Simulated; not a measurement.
# Er5Br: from a guess to a relaxed structure

Aim: relax a trial structure of Er5Br and see where it ends.

Computed with an electronic-structure code (DFT PBE, scalar-relativistic, plane waves, PAW; 4f electrons in the core of a trivalent norm-conserving potential, unless a step's input says otherwise).

**1. The starting structure**

It takes space group P6/mmm (No. 191, hexagonal). The conventional cell has a = 6.167 Å, b = 6.167 Å, c = 4.854 Å, α = 90.00°, β = 90.00°, γ = 120.00°. Er (site symmetry mmm) has 8 Er at 3.01 to 3.08 Å and 4 Br at 3.92 Å in its first shell of neighbours. Er (site symmetry -6m2) is surrounded by 9 Er at 3.01 to 3.56 Å and 3 Br at 3.56 Å. Br (site symmetry 6/mmm) has 18 Er at 3.56 to 3.92 Å in its first shell of neighbours.

As a file:

```cif
data_structure
_symmetry_space_group_name_H-M 'P6/mmm'
_symmetry_Int_Tables_number 191
_cell_length_a 6.1668
_cell_length_b 6.1668
_cell_length_c 4.8537
_cell_angle_alpha 90.000
_cell_angle_beta 90.000
_cell_angle_gamma 120.000
_cell_volume 159.85
loop_
_atom_site_label
_atom_site_type_symbol
_atom_site_symmetry_multiplicity
_atom_site_Wyckoff_symbol
_atom_site_fract_x
_atom_site_fract_y
_atom_site_fract_z
_atom_site_occupancy
Er1 Er 3 g 0.00000 0.50000 0.50000 1
Er2 Er 2 c 0.33333 0.66667 0.00000 1
Br1 Br 1 a 0.00000 0.00000 0.00000 1
```

A structure generator made this guess: species swapped into a database cell of NdZn5 (P6/mmm, No. 191), with Br on the Nd sites and Er on the Zn sites. The dimensions are guesses.

**2. The guess as it stands, on a coarse mesh**

input.yaml

```yaml
crystal:
  lattice:
    - [6.16681705, 0.0, 0.0]
    - [-3.08340852, 5.34062022, 0.0]
    - [0.0, 0.0, 4.85367151]
  atoms:
    - { symbol: Er, position: [0.0, 0.5, 0.5] }
    - { symbol: Er, position: [0.33333333, 0.66666667, 0.0] }
    - { symbol: Er, position: [0.66666667, 0.33333333, 0.0] }
    - { symbol: Er, position: [0.5, 0.0, 0.5] }
    - { symbol: Er, position: [0.5, 0.5, 0.5] }
    - { symbol: Br, position: [0.0, 0.0, 0.0] }
basis:
  ecutwfc: 770
kpoints:
  mp_grid: { grid: [3, 3, 4] }
hamiltonian:
  xc: pbe
  pseudopotentials:
    kind: paw
    paw: { Er: "pseudopotentials/pbe/nc/lanthanide_3plus/Er.nc.paw" }
scf:
  occupations: { method: gaussian, width: 0.1 }
  lower_state_search: "off"
output:
  forces: true
  stress: true
  eigenvalues: true
```

On the command line:

```console
dft run input.yaml --threads 1 --pin off --max-ram 2560MiB --backend cpu --events-out ev --progress --plain --runs-dir out
```

Output, shortened:

```text
Warning: RAYON_NUM_THREADS=1 ignored (pool sized by the plan → 1); use --threads N
Er: read from a norm-conserving record beside PAW files; such a site has no one-centre terms, and under a hybrid no exact exchange with its core (scaled_semilocal), whatever hamiltonian.pseudopotentials.frozen_core_exchange says
[...]
Pseudopotentials: kind: paw
Pseudopotential: Er, nc, valence charge 11, recommended cutoff 761.918815 eV (normal), <dir>
Pseudopotential: Br, paw, valence charge 7, recommended cutoff 420 eV (normal), Br.paw
Functional definition: PBE
[...]
Crystal: 6 atoms, lattice volume = 159.854 Å³
Basis set: ecut = 770 eV, 7677 PW (Γ), exchange–correlation on 120×120×90 points (8 copies of the dense FFT grid, shifted against one another)
[...]
SCF converged after 10 iterations
Free energy (F): -8920.423192 eV
[...]
E sigma→0 (E₀):  -8920.408237 eV
Entropy (-TS):   -0.029909 eV (-4.985 meV/atom)
Fermi energy:    10.992348 eV
[...]
--- Forces (eV/Å), atoms counted from 1 ---
  atom   1  Er     0.00000000     0.00000000     0.00000000
  atom   2  Er     0.00000000    -0.00000000     0.00000000
  atom   3  Er    -0.00000000     0.00000000     0.00000000
  atom   4  Er     0.00000000     0.00000000     0.00000000
  atom   5  Er     0.00000000     0.00000000     0.00000000
  atom   6  Br     0.00000000     0.00000000     0.00000000
[...]
--- Stress (GPa, compression-positive) ---
        9.478460       0.000000       0.000000
       -0.000000       9.478460       0.000000
        0.000000       0.000000      17.361576
  P = ⅓ Tr σ = 12.1062 GPa (121.062 kbar)
--- Band table (eV; the first three rows and the last of 9) ---
[...]
```

Wall time 23 s (1 thread of Intel Xeon at 2.50GHz (Skylake/Cascade Lake), shared host); peak memory 0.53 GiB.

The probe gives pressure 12.1 GPa, largest force 0.00 eV/Å, gap on this mesh none (metal). A guess like this is first relaxed loosely on the coarse mesh.

**3. Rough relaxation on the coarse mesh**

Changes to input.yaml since step 2:

```diff
@@ -28 +28,6 @@
   eigenvalues: true
+relax:
+  adjacent_minimum: "off"
+  f_tol: 0.04
+  max_steps: 70
+  cell: { stress_tol: 0.4 }
```

On the command line:

```console
dft run input.yaml --threads 1 --pin off --max-ram 2560MiB --backend cpu --events-out ev --progress --plain --runs-dir out
```

Output:

```text
Warning: RAYON_NUM_THREADS=1 ignored (pool sized by the plan → 1); use --threads N
Er: read from a norm-conserving record beside PAW files; such a site has no one-centre terms, and under a hybrid no exact exchange with its core (scaled_semilocal), whatever hamiltonian.pseudopotentials.frozen_core_exchange says
Engine: dft, x86_64-unknown-linux-gnu
Pseudopotentials: kind: paw
Pseudopotential: Er, nc, valence charge 11, recommended cutoff 761.918815 eV (normal), <dir>
Pseudopotential: Br, paw, valence charge 7, recommended cutoff 420 eV (normal), Br.paw
Functional definition: PBE
  parameter kappa = 0.804
  parameter beta = 0.06672455060314922
  exchange = pbe_x(kappa = kappa, mu = beta*pi^2/3)
  correlation = pbe_c(beta = beta)
Crystal: 6 atoms, lattice volume = 159.854 Å³
Basis set: ecut = 770 eV, 7677 PW (Γ), exchange–correlation on 120×120×90 points (8 copies of the dense FFT grid, shifted against one another)
Bands: 38, of which v1, the nominal top of the filled ones, is band 31 counted from 1 (30 counted from 0)
Symmetry: 24 space group operations
Space group: P6/mmm (ITA 191), of the structure as read, at distance tolerance 5.4e-5 Å
k-points: 9 of 36
Non-local potential: Er, projectors of the file, l = 0: 2, l = 1: 2, l = 2: 2, l = 3: 1
Non-local potential: Br, projectors of the file, l = 0: 2, l = 1: 2, l = 2: 2
PAW form: soft (Blöchl's): semilocal exchange-correlation on the pseudo side does not see the compensation charge
PAW one-centre angular grid: Br, 110 points (default); XC on 64 Gauss nodes
Initial density: superposition of atomic densities (chi_scale 0.1, normalization cell, long waves kept (reshape's long-wave potential 0.01 eV rms))
Initial wavefunctions: pseudopotential atomic-orbital guess
Functional: x = pbe(κ = 0.804, μ = 0.2195149727645171), c = pbe(β = 0.06672455060314922)
SCF iter   1: F=—  HF=-8936.046243 eV  |F-HF|=—  |Δ(HF+E_count)|=         —  Δρ=1.18e-1  dr2=1.01e2  ethr=3.10e-3  ⟨swp⟩=9.0  Hψ=1722  notcnv=0
preconditioner: auto → Kerker (q_TF=auto, 2.330 Å⁻¹)  [metal: Δε(μ)=0.035 eV  Ē_g=3.384 eV  σ=0.100 eV  W_gap=0.19  n_scr=26 (ndim 8)  ℏωp=13.8 eV  f_vac=0.000  D(μ)=12.94/eV (n_scr^D=148)]
SCF iter   2: F=—  HF=-8922.642403 eV  |F-HF|=—  |Δ(HF+E_count)|=    1.34e1  Δρ=3.28e-2  dr2=8.69e0  ethr=3.10e-3  ⟨swp⟩=4.6  Hψ=825  notcnv=0  defer=5
SCF iter   3: F=—  HF=-8920.999506 eV  |F-HF|=—  |Δ(HF+E_count)|=    1.64e0  Δρ=1.68e-2  dr2=2.23e0  ethr=3.10e-3  ⟨swp⟩=3.7  Hψ=591  notcnv=0  defer=9
SCF iter   4: F=—  HF=-8920.429168 eV  |F-HF|=—  |Δ(HF+E_count)|=   5.70e-1  Δρ=4.90e-3  dr2=7.77e-2  ethr=3.10e-3  ⟨swp⟩=4.6  Hψ=710  notcnv=0  defer=7
SCF iter   5: F=—  HF=-8920.422953 eV  |F-HF|=—  |Δ(HF+E_count)|=   6.21e-3  Δρ=1.63e-3  dr2=8.50e-3  ethr=1.25e-4  ⟨swp⟩=2.6  Hψ=459  notcnv=0  defer=7
SCF iter   6: F=—  HF=-8920.423282 eV  |F-HF|=—  |Δ(HF+E_count)|=   3.29e-4  Δρ=5.59e-4  dr2=1.29e-3  ethr=1.37e-5  ⟨swp⟩=2.1  Hψ=423  notcnv=0  defer=7
SCF iter   7: F=—  HF=-8920.423442 eV  |F-HF|=—  |Δ(HF+E_count)|=   1.60e-4  Δρ=1.60e-4  dr2=5.55e-5  ethr=2.07e-6  ⟨swp⟩=2.1  Hψ=422  notcnv=0  defer=7
SCF iter   8: F=—  HF=-8920.423191 eV  |F-HF|=—  |Δ(HF+E_count)|=   2.51e-4  Δρ=3.09e-5  dr2=2.62e-6  ethr=8.95e-8  ⟨swp⟩=2.6  Hψ=467  notcnv=0  defer=7
SCF iter   9: F=—  HF=-8920.423192 eV  |F-HF|=—  |Δ(HF+E_count)|=   6.85e-7  Δρ=8.03e-6  dr2=2.57e-7  ethr=4.22e-9  ⟨swp⟩=2.6  Hψ=547  notcnv=0  defer=7
SCF iter  10: F=-8920.423192 eV  HF=-8920.423192 eV  |F-HF|=7.06e-9  |Δ(HF+E_count)|=   3.99e-8  Δρ=1.97e-6  dr2=1.52e-8  ethr=1.61e-10  ⟨swp⟩=14.3  Hψ=1972  notcnv=0
SCF 1 converged in 10 iterations: F = -8920.423192 eV  dr2 = 1.52e-8
relax step   1: F+E_penalty+E_count = -8920.42319191 eV  Δ(F+E_penalty+E_count) = +0.000e0 eV  max|allowed force component| = 1.311e-17 eV/Å  Δτ_max = 0.0000 Å  P = +12.106 GPa  Ω = 159.854 Å³  (10 SCF iters, dr2 threshold 1.00e-7 eV, accepted)
Crystal: 6 atoms, lattice volume = 176.143 Å³
Basis set: ecut = 770 eV, 8609 PW (Γ), exchange–correlation on 120×120×90 points (8 copies of the dense FFT grid, shifted against one another)
Initial density: handed on by an earlier stage of this run
Initial wavefunctions: those handed on with the density
iter 1 solved again at ethr=1.78e-3 eV; its pass at ethr=3.10e-3 eV (dr2=1.10e0 eV) is discarded
SCF iter   1: F=—  HF=-8921.771770 eV  |F-HF|=—  |Δ(HF+E_count)|=         —  Δρ=1.14e-2  dr2=1.10e0  ethr=1.78e-3  ⟨swp⟩=1.1  Hψ=2019  notcnv=0
preconditioner: auto → Kerker (q_TF=auto, 2.293 Å⁻¹)  [metal: Δε(μ)=0.074 eV  Ē_g=3.195 eV  σ=0.100 eV  W_gap=0.40  n_scr=26 (ndim 8)  ℏωp=12.5 eV  f_vac=0.000  D(μ)=4.77/eV (n_scr^D=26)]
SCF iter   2: F=—  HF=-8921.596848 eV  |F-HF|=—  |Δ(HF+E_count)|=   1.75e-1  Δρ=6.33e-3  dr2=4.16e-1  ethr=1.78e-3  ⟨swp⟩=1.4  Hψ=353  notcnv=0
preconditioner: auto → Resta (q_TF=auto, 2.293 Å⁻¹)  ε∞=17.2  [insulator: Δε(μ)=0.124 eV  Ē_g=3.104 eV  σ=0.100 eV  W_gap=0.60  n_scr=26 (ndim 8)  ℏωp=12.5 eV  f_vac=0.000  D(μ)=4.80/eV (n_scr^D=26)  ε∞_Penn≈17.2]
SCF iter   3: F=—  HF=-8921.489986 eV  |F-HF|=—  |Δ(HF+E_count)|=   1.07e-1  Δρ=2.08e-3  dr2=2.12e-2  ethr=6.71e-4  ⟨swp⟩=3.0  Hψ=517  notcnv=0  defer=6
SCF iter   4: F=—  HF=-8921.485904 eV  |F-HF|=—  |Δ(HF+E_count)|=   4.08e-3  Δρ=5.87e-4  dr2=1.08e-3  ethr=3.42e-5  ⟨swp⟩=2.0  Hψ=430  notcnv=0  defer=6
SCF iter   5: F=—  HF=-8921.486146 eV  |F-HF|=—  |Δ(HF+E_count)|=   2.42e-4  Δρ=1.58e-4  dr2=9.91e-5  ethr=1.74e-6  ⟨swp⟩=2.0  Hψ=423  notcnv=0  defer=6
SCF iter   6: F=—  HF=-8921.485901 eV  |F-HF|=—  |Δ(HF+E_count)|=   2.45e-4  Δρ=5.80e-5  dr2=9.76e-6  ethr=1.60e-7  ⟨swp⟩=2.1  Hψ=449  notcnv=0  defer=7
SCF iter   7: F=—  HF=-8921.485909 eV  |F-HF|=—  |Δ(HF+E_count)|=   8.64e-6  Δρ=1.48e-5  dr2=7.59e-7  ethr=1.57e-8  ⟨swp⟩=2.0  Hψ=428  notcnv=0  defer=7
SCF iter   8: F=-8921.485910 eV  HF=-8921.485910 eV  |F-HF|=1.16e-8  |Δ(HF+E_count)|=   4.67e-7  Δρ=3.73e-6  dr2=5.94e-8  ethr=9.68e-10  ⟨swp⟩=10.3  Hψ=1716  notcnv=0
SCF 2 converged in 8 iterations: F = -8921.485910 eV  dr2 = 5.94e-8
relax step   2: F+E_penalty+E_count = -8921.48590985 eV  Δ(F+E_penalty+E_count) = -1.063e0 eV  max|allowed force component| = 1.850e-17 eV/Å  Δτ_max = 0.0000 Å  P = +6.809 GPa  Ω = 176.143 Å³  energy of the carried Pulay correction = -7.371e-4 eV  (8 SCF iters, dr2 threshold 6.00e-7 eV, accepted)
Crystal: 6 atoms, lattice volume = 189.781 Å³
Basis set: ecut = 770 eV, 9235 PW (Γ), exchange–correlation on 120×120×90 points (8 copies of the dense FFT grid, shifted against one another)
iter 1 solved again at ethr=9.50e-4 eV; its pass at ethr=3.10e-3 eV (dr2=5.89e-1 eV) is discarded
SCF iter   1: F=—  HF=-8922.180350 eV  |F-HF|=—  |Δ(HF+E_count)|=         —  Δρ=8.06e-3  dr2=5.88e-1  ethr=9.50e-4  ⟨swp⟩=1.0  Hψ=2020  notcnv=0
preconditioner: auto → Kerker (q_TF=auto, 2.264 Å⁻¹)  [metal: Δε(μ)=0.070 eV  Ē_g=2.994 eV  σ=0.100 eV  W_gap=0.34  n_scr=32 (ndim 8)  ℏωp=12.1 eV  f_vac=0.000  D(μ)=5.58/eV (n_scr^D=44)]
SCF iter   2: F=—  HF=-8922.087535 eV  |F-HF|=—  |Δ(HF+E_count)|=   9.28e-2  Δρ=4.20e-3  dr2=2.01e-1  ethr=9.48e-4  ⟨swp⟩=1.7  Hψ=358  notcnv=0
SCF iter   3: F=—  HF=-8922.039268 eV  |F-HF|=—  |Δ(HF+E_count)|=   4.83e-2  Δρ=1.49e-3  dr2=1.51e-2  ethr=3.24e-4  ⟨swp⟩=2.2  Hψ=460  notcnv=0  defer=1
SCF iter   4: F=—  HF=-8922.035968 eV  |F-HF|=—  |Δ(HF+E_count)|=   3.30e-3  Δρ=4.64e-4  dr2=8.01e-4  ethr=2.43e-5  ⟨swp⟩=2.0  Hψ=435  notcnv=0  defer=1
SCF iter   5: F=—  HF=-8922.036137 eV  |F-HF|=—  |Δ(HF+E_count)|=   1.69e-4  Δρ=1.27e-4  dr2=6.63e-5  ethr=1.29e-6  ⟨swp⟩=2.0  Hψ=439  notcnv=0  defer=1
SCF iter   6: F=—  HF=-8922.035887 eV  |F-HF|=—  |Δ(HF+E_count)|=   2.50e-4  Δρ=5.15e-5  dr2=1.07e-5  ethr=1.07e-7  ⟨swp⟩=2.0  Hψ=420  notcnv=0  defer=1
SCF iter   7: F=—  HF=-8922.035894 eV  |F-HF|=—  |Δ(HF+E_count)|=   6.79e-6  Δρ=1.37e-5  dr2=8.54e-7  ethr=1.72e-8  ⟨swp⟩=2.0  Hψ=428  notcnv=0  defer=1
SCF iter   8: F=-8922.035894 eV  HF=-8922.035894 eV  |F-HF|=1.93e-8  |Δ(HF+E_count)|=   2.76e-7  Δρ=3.63e-6  dr2=6.52e-8  ethr=9.68e-10  ⟨swp⟩=9.1  Hψ=1476  notcnv=0
SCF 3 converged in 8 iterations: F = -8922.035894 eV  dr2 = 6.52e-8
relax step   3: F+E_penalty+E_count = -8922.03589411 eV  Δ(F+E_penalty+E_count) = -5.500e-1 eV  max|allowed force component| = 1.079e-17 eV/Å  Δτ_max = 0.0000 Å  P = +3.479 GPa  Ω = 189.781 Å³  energy of the carried Pulay correction = -1.306e-3 eV  (8 SCF iters, dr2 threshold 6.00e-7 eV, accepted)
[... 13 lines left out ...]
relax step   4: F+E_penalty+E_count = -8922.28077180 eV  Δ(F+E_penalty+E_count) = -2.449e-1 eV  max|allowed force component| = 1.831e-17 eV/Å  Δτ_max = 0.0000 Å  P = +0.931 GPa  Ω = 202.536 Å³  energy of the carried Pulay correction = -1.803e-3 eV  (7 SCF iters, dr2 threshold 6.00e-7 eV, accepted)
[... 12 lines left out ...]
relax step   5: F+E_penalty+E_count = -8922.31650279 eV  Δ(F+E_penalty+E_count) = -3.573e-2 eV  max|allowed force component| = 1.426e-17 eV/Å  Δτ_max = 0.0000 Å  P = -0.013 GPa  Ω = 207.576 Å³  energy of the carried Pulay correction = -1.994e-3 eV  (7 SCF iters, dr2 threshold 6.00e-7 eV, accepted)
[... 10 lines left out ...]
relax step   6: F+E_penalty+E_count = -8922.37558335 eV  Δ(F+E_penalty+E_count) = -5.908e-2 eV  max|allowed force component| = 1.253e-17 eV/Å  Δτ_max = 0.0000 Å  P = +0.427 GPa  Ω = 207.576 Å³  stress off target by 1.12e0 GPa  SCF on the basis re-selected at this cell (its energy is not comparable with the rows above)  (5 SCF iters)
[... 13 lines left out ...]
relax step   7: F+E_penalty+E_count = -8922.38925960 eV  Δ(F+E_penalty+E_count) = -1.368e-2 eV  max|allowed force component| = 9.252e-18 eV/Å  Δτ_max = 0.0000 Å  P = +0.089 GPa  Ω = 209.638 Å³  energy of the carried Pulay correction = -6.978e-5 eV  (7 SCF iters, dr2 threshold 6.00e-7 eV, accepted)
iter 1 solved again at ethr=2.34e-6 eV; its pass at ethr=3.10e-3 eV (dr2=1.45e-3 eV) is discarded
SCF iter   1: F=—  HF=-8922.389155 eV  |F-HF|=—  |Δ(HF+E_count)|=         —  Δρ=1.55e-5  dr2=9.55e-8  ethr=2.34e-6  ⟨swp⟩=3.7  Hψ=2474  notcnv=0
eigensolver tolerance schedule: the retry pair's looser diagonalisation over-reported the residual by 15192.51 of it (diagonalisation noise at an unbounded share of the residual, at the tolerance the schedule requests for it); recorded, not acted on — ethr = c·dr2/N_el stays at c = 1.0e-1
preconditioner: auto → Kerker (q_TF=auto, 2.227 Å⁻¹)  [metal: Δε(μ)=0.012 eV  Ē_g=2.665 eV  σ=0.100 eV  W_gap=0.07  n_scr=40 (ndim 8)  ℏωp=11.5 eV  f_vac=0.000  D(μ)=9.56/eV (n_scr^D=70)]
SCF iter   2: F=—  HF=-8922.389379 eV  |F-HF|=—  |Δ(HF+E_count)|=   2.24e-4  Δρ=8.31e-6  dr2=4.25e-8  ethr=1.54e-10  ⟨swp⟩=5.0  Hψ=1010  notcnv=0
SCF iter   3: F=—  HF=-8922.389379 eV  |F-HF|=—  |Δ(HF+E_count)|=   6.70e-8  Δρ=1.79e-6  dr2=1.22e-8  ethr=6.85e-11  ⟨swp⟩=2.1  Hψ=450  notcnv=0
SCF iter   4: F=-8922.389379 eV  HF=-8922.389379 eV  |F-HF|=2.46e-10  |Δ(HF+E_count)|=   6.14e-9  Δρ=9.47e-7  dr2=2.58e-9  ethr=6.19e-12  ⟨swp⟩=9.0  Hψ=1605  notcnv=0
SCF 8 converged in 4 iterations: F = -8922.389379 eV  dr2 = 2.58e-9
relax step   8: F+E_penalty+E_count = -8922.38937901 eV  Δ(F+E_penalty+E_count) = -1.194e-4 eV  max|allowed force component| = 1.041e-17 eV/Å  Δτ_max = 0.0000 Å  P = +0.090 GPa  Ω = 209.638 Å³  stress off target by 1.54e-1 GPa  SCF on the basis re-selected at this cell (its energy is not comparable with the rows above)  (4 SCF iters)
basis re-selected at this cell: Δ(F+E_penalty+E_count) = -1.194e-4 eV, ΔP = +0.001 GPa vs the last step (what re-selecting the basis moved, of the pressure what is left beyond the Pulay correction that the steps carried, after the strain that the cell walked since its last selection, with what the two solves' SCF thresholds leave and, on support functions, any second-order correction that the steps lacked; it is no measure of the basis error at this ecutwfc). This SCF's stress stands 1.54e-1 GPa from its target on what of the cell is left free (relax.cell.stress_tol is 4.00e-1 GPa) and its largest allowed force component is 1.04e-17 eV/Å (relax.f_tol is 4.00e-2 eV/Å): within both
SCF converged after 4 iterations
Free energy (F): -8922.389379 eV
Harris-Foulkes:  -8922.389379 eV  (|F-HF|=2.46e-10)
Internal energy: -8922.341596 eV  (E = F + TS)
E sigma→0 (E₀):  -8922.365487 eV
Entropy (-TS):   -0.047784 eV (-7.964 meV/atom)
Fermi energy:    7.931106 eV
--- Per-component energies (eV) ---
  E_band       = -844.772287
  E_kinetic    = 1644.829860
  E_local      = -3791.274999  (includes V_loc(G=0)·N_el)
  E_nonlocal   = 41.784254
  E_hartree    = 1202.625042
  E_xc         = -1825.926565
  E_vxc        = -1133.347156  (∫ρ·V_xc dr)
  E_paw        = -2247.028909  (= ΣΔE_a)
  E_vpaw       = -12.013691  (= ΣTr[D̂ρ^β])
  E_aug_tail   = 0.000000  (compensation charges beyond the density's cutoff)
  E_ewald      = -3947.350279
  E_smearing   = -0.047784  (= −TS)
  E_closure    = 0.000000  (closes the sum)
  Σ components = -8922.389379   (vs F -8922.389379, Δ=0.00e0)
--- Forces (eV/Å), atoms counted from 1 ---
  atom   1  Er     0.00000000     0.00000000     0.00000000
  atom   2  Er     0.00000000    -0.00000000     0.00000000
  atom   3  Er    -0.00000000     0.00000000     0.00000000
  atom   4  Er    -0.00000000     0.00000000     0.00000000
  atom   5  Er    -0.00000000     0.00000000     0.00000000
  atom   6  Br     0.00000000    -0.00000000     0.00000000
  max |Σ_I F_I| component: 6.94e-18 eV/Å
--- Stress (GPa, compression-positive) ---
        0.058746      -0.000000       0.000000
       -0.000000       0.058746       0.000000
        0.000000       0.000000       0.153845
  P = ⅓ Tr σ = 0.0904 GPa (0.904 kbar)
--- Band table (eV; the first three rows and the last of 9) ---
  k-point 0: bands = ["-43.5209", "-43.5103", "-43.2207", "-43.1605", "-43.1605", "-17.5163", "-17.4853", "-17.3886", "-17.3886", "-17.3686", "-17.3686", "-17.2594", "-17.2468", "-17.2468", "-16.9397", "-16.9397", "-16.9333", "-16.8422", "-16.6489", "-16.6489", "-7.2947", "3.0997", "4.1308", "4.1308", "4.6754", "5.9854", "6.9017", "6.9017", "7.1508", "7.2402", "7.7313", "7.7313", "7.7452", "7.9288", "7.9288", "8.7641", "8.7641", "9.6218"]
  k-point 1: bands = ["-43.5201", "-43.5103", "-43.2215", "-43.1605", "-43.1605", "-17.5888", "-17.4132", "-17.4132", "-17.4091", "-17.3553", "-17.3553", "-17.2584", "-17.2584", "-17.1816", "-16.9333", "-16.9273", "-16.9127", "-16.9127", "-16.6514", "-16.6514", "-7.2921", "3.3701", "4.1040", "4.1040", "4.6353", "5.8895", "6.2093", "6.6856", "6.6856", "7.4849", "8.0805", "8.0805", "8.1061", "8.1061", "8.8432", "8.8432", "8.9870", "9.1279"]
  k-point 2: bands = ["-43.5194", "-43.5103", "-43.2223", "-43.1605", "-43.1605", "-17.6403", "-17.4355", "-17.4355", "-17.3372", "-17.3372", "-17.2858", "-17.2747", "-17.2747", "-17.1248", "-17.0594", "-16.9333", "-16.8881", "-16.8881", "-16.6539", "-16.6539", "-7.2894", "3.6128", "4.0783", "4.0783", "5.0662", "5.3150", "5.7532", "6.5066", "6.5066", "7.7812", "8.4723", "8.4723", "8.6460", "8.6460", "8.6709", "8.7687", "8.7687", "9.0235"]
  k-point 8: bands = ["-43.5148", "-43.5148", "-43.1915", "-43.1915", "-43.1605", "-17.4471", "-17.3918", "-17.3918", "-17.3647", "-17.3647", "-17.2624", "-17.2618", "-17.1503", "-17.1503", "-16.9649", "-16.9649", "-16.9632", "-16.9632", "-16.8892", "-16.7400", "-7.2814", "3.9226", "3.9226", "4.3071", "5.6919", "5.6919", "6.2720", "6.2720", "7.1708", "7.7027", "8.2236", "8.2236", "8.2370", "8.2501", "8.2501", "8.5518", "9.0017", "9.0017"]
--- Relaxed structure (6 steps of the walk, 6 accepted, 2 SCFs on fresh bases) ---
  F+E_penalty+E_count = -8922.38937901 eV   max|allowed force component| = 1.041e-17 eV/Å   (the final SCF, on the basis selected at the relaxed cell)
  cell:  # Å, volume = 209.6382 Å³
    - [6.459283312710513, -3.023658047761685e-9, 0.0]
    - [-3.2296416537366914, 5.5939034405600365, 0.0]
    - [0.0, 0.0, 5.801912731169416]
  atoms:
    - { symbol: Er, position: [0.0, 0.49999999999999994, 0.49999999999999994] }
    - { symbol: Er, position: [0.33333333333333326, 0.6666666666666665, 0.0] }
    - { symbol: Er, position: [0.6666666666666666, 0.3333333333333333, 0.0] }
    - { symbol: Er, position: [0.49999999999999994, 0.0, 0.49999999999999994] }
    - { symbol: Er, position: [0.5, 0.49999999999999994, 0.49999999999999994] }
    - { symbol: Br, position: [3.939038177413872e-35, 4.4513926779625793e-35, 0.0] }
```

It took 3 min on 1 thread of Intel Xeon at 2.50GHz (Skylake/Cascade Lake), shared host; peak memory 0.62 GiB.

Relaxation path:

```csv
step,E - E(step 1) (eV/cell),largest force component (eV/Å),pressure (GPa),volume (Å³)
1,0.0000,0.0000,12.11,159.85
2,-1.0627,0.0000,6.81,176.14
3,-1.6127,0.0000,3.48,189.78
4,-1.8576,0.0000,0.93,202.54
5,-1.8933,0.0000,-0.01,207.58
6,-1.9524,0.0000,0.43,207.58
7,-1.9661,0.0000,0.09,209.64
8,-1.9662,0.0000,0.09,209.64
```

Step 1 is the start. Steps 6, 8 each repeat the geometry before them on a plane-wave basis chosen anew, so the energy can jump there without any move.

|  | before | after | change |
| --- | --- | --- | --- |
| a (Å) | 6.167 | 6.459 | +4.7 % |
| b (Å) | 6.167 | 6.459 | +4.7 % |
| c (Å) | 4.854 | 5.802 | +19.5 % |
| volume (Å³/atom) | 26.64 | 34.94 | +31.1 % |
| shortest distance (Å) | 3.010 | 3.230 | +7.3 % |
| space group (0.01 Å) | P6/mmm | P6/mmm | same |

Forces and stress were held to the start's 24 operations: a distortion of lower symmetry was not tested.

(Continued in part 2 of 2.)
